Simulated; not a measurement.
# NaCl: a sweep of the k mesh, part 2 of 2

How much do the results for NaCl depend on the k mesh?

DFT PBE; a database cell (COD).

### 9 With k mesh [13, 13, 13], PAW files

input.yaml reads:

```yaml
crystal:
  lattice:
    - [2.86, 0.0, 0.0]
    - [0.0, 2.86, 0.0]
    - [0.0, 0.0, 2.86]
  atoms:
    - { symbol: Na, position: [0.0, 0.0, 0.0] }
    - { symbol: Cl, position: [0.5, 0.5, 0.5] }
kpoints:
  mp_grid: { grid: [13, 13, 13] }
scf:
  occupations: { method: fermi_dirac, width: 0.03 }
hamiltonian:
  xc: pbe
  pseudopotentials: { kind: paw }
output:
  forces: true
  stress: true
  eigenvalues: true
  efg: { contact_densities: true }
```

Launch:

```bash
dft run input.yaml --threads 1 --pin off --max-ram 2048MiB --backend cpu --events-out ev --progress --plain --runs-dir out
```

Log:

```text
Engine: dft
Pseudopotentials: kind: paw
Pseudopotential: Na, paw, valence charge 9, recommended cutoff 420 eV (normal)
Pseudopotential: Cl, paw, valence charge 7, recommended cutoff 420 eV (normal)
Functional definition: PBE
  parameter kappa = 0.804
  parameter beta = 0.06672455060314922
  exchange = pbe_x(kappa = kappa, mu = beta*pi^2/3)
  correlation = pbe_c(beta = beta)
Crystal: 2 atoms, lattice volume = 23.394 Å³
Basis set: ecut = 420 eV, 461 PW (Γ), exchange–correlation on 40×40×40 points (8 copies of the dense FFT grid, shifted against one another)
Bands: 12, of which v1, the nominal top of the filled ones, is band 8 counted from 1 (7 counted from 0)
Symmetry: 48 space group operations
Space group: Pm-3m (ITA 221), of the structure as read, at distance tolerance 2.9e-5 Å
k-points: 84 of 2197
Non-local potential: Na, projectors of the file, l = 0: 3, l = 1: 2, l = 2: 1
Non-local potential: Cl, projectors of the file, l = 0: 2, l = 1: 2, l = 2: 2
PAW form: soft (Blöchl's): semilocal exchange-correlation on the pseudo side does not see the compensation charge
PAW one-centre angular grid: Na, 110 points (default); XC on 64 Gauss nodes
PAW one-centre angular grid: Cl, 110 points (default); XC on 64 Gauss nodes
Initial density: superposition of atomic densities (neutral atoms: chi_scale 0, normalization atom), corrected by the library's trained network
Initial wavefunctions: pseudopotential atomic-orbital guess
Functional: x = pbe(κ = 0.804, μ = 0.2195149727645171), c = pbe(β = 0.06672455060314922)
SCF iter   1: F=—  HF=-2566.986086 eV  |F-HF|=—  |Δ(HF+E_count)|=         —  Δρ=9.05e-4  dr2=1.36e-4  ethr=1.77e-3  ⟨swp⟩=6.8  Hψ=6430  notcnv=0
preconditioner: auto → none  [insulator: Δε(μ)=4.542 eV  Ē_g=23.574 eV  σ=0.030 eV  W_gap=1.00  n_scr=6 (ndim 8)  ℏωp=28.7 eV  f_vac=0.000  D(μ)=0.00/eV (n_scr^D=0)  ε∞_Penn≈2.5]
SCF iter   2: F=—  HF=-2566.985227 eV  |F-HF|=—  |Δ(HF+E_count)|=   8.59e-4  Δρ=8.67e-4  dr2=1.29e-4  ethr=8.49e-7  ⟨swp⟩=2.4  Hψ=2448  notcnv=0
SCF iter   3: F=—  HF=-2566.985131 eV  |F-HF|=—  |Δ(HF+E_count)|=   9.56e-5  Δρ=4.65e-4  dr2=3.43e-5  ethr=8.09e-7  ⟨swp⟩=2.0  Hψ=1613  notcnv=0
SCF iter   4: F=—  HF=-2566.985025 eV  |F-HF|=—  |Δ(HF+E_count)|=   1.06e-4  Δρ=1.21e-4  dr2=1.94e-6  ethr=2.14e-7  ⟨swp⟩=2.0  Hψ=1665  notcnv=0
SCF iter   5: F=—  HF=-2566.985026 eV  |F-HF|=—  |Δ(HF+E_count)|=   1.75e-6  Δρ=9.86e-5  dr2=1.75e-6  ethr=1.21e-8  ⟨swp⟩=2.9  Hψ=1720  notcnv=0
SCF iter   6: F=—  HF=-2566.985026 eV  |F-HF|=—  |Δ(HF+E_count)|=   6.24e-7  Δρ=5.11e-5  dr2=4.91e-7  ethr=1.09e-8  ⟨swp⟩=2.0  Hψ=1596  notcnv=0
SCF iter   7: F=-2566.985026 eV  HF=-2566.985026 eV  |F-HF|=3.90e-8  |Δ(HF+E_count)|=   2.04e-7  Δρ=1.62e-5  dr2=4.80e-8  ethr=6.25e-10  ⟨swp⟩=2.1  Hψ=3758  notcnv=0
SCF 1 converged in 7 iterations: F = -2566.985026 eV  dr2 = 4.80e-8
SCF converged after 7 iterations
Free energy (F): -2566.985026 eV
Harris-Foulkes:  -2566.985026 eV  (|F-HF|=3.90e-8)
Internal energy: -2566.985026 eV  (E = F + TS)
E sigma→0 (E₀):  -2566.985026 eV
Fermi energy:    12.563061 eV
--- Per-component energies (eV) ---
  E_band       = -124.059794
  E_kinetic    = 295.786426
  E_local      = -1152.639044  (includes V_loc(G=0)·N_el)
  E_nonlocal   = 145.690253
  E_hartree    = 401.504662
  E_xc         = -151.795956
  E_vxc        = -179.818060  (∫ρ·V_xc dr)
  E_paw        = -922.614165  (= ΣΔE_a)
  E_vpaw       = -36.083644  (= ΣTr[D̂ρ^β])
  E_aug_tail   = 0.000091  (compensation charges beyond the density's cutoff)
  E_ewald      = -1182.917293
  E_smearing   = -0.000000  (= −TS)
  E_closure    = -0.000000  (closes the sum)
  Σ components = -2566.985026   (vs F -2566.985026, Δ=0.00e0)
--- Forces (eV/Å), atoms counted from 1 ---
  atom   1  Na    -0.00000000     0.00000000     0.00000000
  atom   2  Cl     0.00000000    -0.00000000     0.00000000
  max |Σ_I F_I| component: 2.63e-31 eV/Å
--- Stress (GPa, compression-positive) ---
       64.888920       0.000000       0.000000
       -0.000000      64.888920       0.000000
        0.000000       0.000000      64.888920
  P = ⅓ Tr σ = 64.8889 GPa (648.889 kbar)
--- PAW observables at the nuclei: V_zz in 10²¹ V/m², potentials from the cell's mean, atoms counted from 1 ---
  atom   1  Na V_zz =    +0.000000   η = 0.0000   by run symmetry: forbidden
            electrostatic potential = -983.189102 V   contact ρ = 5905.651239 e/Å³
  atom   2  Cl V_zz =    -0.000000   η = 0.0000   by run symmetry: forbidden
            electrostatic potential = -1780.950678 V   contact ρ = 24092.571033 e/Å³
--- Band table (eV; the first three rows and the last of 84) ---
  k-point 0: bands = ["-40.5604", "-12.4057", "-12.4057", "-12.4057", "-6.6300", "9.0608", "9.0608", "9.0608", "16.9044", "16.9044", "17.7597", "27.3769"]
  k-point 1: bands = ["-40.5590", "-12.4326", "-12.4036", "-12.4036", "-6.5517", "8.5674", "9.0857", "9.0857", "16.9956", "17.2723", "18.1231", "26.9200"]
  k-point 2: bands = ["-40.5551", "-12.5057", "-12.3978", "-12.3978", "-6.3285", "7.4306", "9.1562", "9.1562", "17.2655", "17.7303", "19.4830", "25.9084"]
  k-point 83: bands = ["-40.4932", "-12.5867", "-12.5844", "-12.5844", "-3.1123", "5.5747", "5.5747", "5.6021", "16.6204", "16.6722", "16.6722", "27.7085"]
```

It took 3 s on 1 thread of Intel Xeon Platinum 8488C (Sapphire Rapids), shared host; peak memory 0.38 GiB.

Result: pressure 64.89 GPa; gap on the k mesh 4.54 eV (an odd mesh misses the zone boundary).

### 10 The sweep in one table

| k mesh | energy from the last row of the method (meV/atom) | pressure (GPa) | gap on the k mesh (eV) | SCF cycles, by the record's count | time |
| --- | --- | --- | --- | --- | --- |
| 3×3×3, LAPW | 111.62 | 68.54 | 6.95 | 6 | 1.9 s |
| 3×3×3, PAW | 111.67 | 68.52 | 6.95 | 6 | 1.2 s |
| 4×4×4, LAPW | 27.93 | 66.05 | 4.35 | 6 | 2.5 s |
| 4×4×4, PAW | 27.94 | 66.03 | 4.35 | 6 | 1.5 s |
| 7×7×7, LAPW | 0.55 | 64.95 | 4.94 | 6 | 3.3 s |
| 7×7×7, PAW | 0.56 | 64.93 | 4.94 | 8 | 1.8 s |
| 13×13×13, LAPW | 0.00 | 64.91 | 4.54 | 6 | 12 s |
| 13×13×13, PAW | 0.00 | 64.89 | 4.54 | 7 | 3 s |

Energies are those extrapolated to zero smearing.

### 11 Outcome

The summary covers parts 1 to 2.

| quantity | value |
| --- | --- |
| energy error of the loosest run (LAPW) | 111.6 meV/atom |
| within 1 meV/atom from | k mesh 7×7×7 |
| pressure, lowest to highest (LAPW) | 64.91 to 68.54 GPa |
| gap, lowest to highest (LAPW) | 4.35 to 6.95 eV |

The loosest usable run is off by 111.6 meV/atom from the tightest; from k mesh 7×7×7 on, all lie within 1 meV/atom of it. The pressure spans 3.63 GPa (LAPW). The tightest run took 12 s against 1.9 s for the loosest.

These are semilocal Kohn-Sham gaps, which aren't the measured quantity. Such gaps usually fall short of the measured ones.
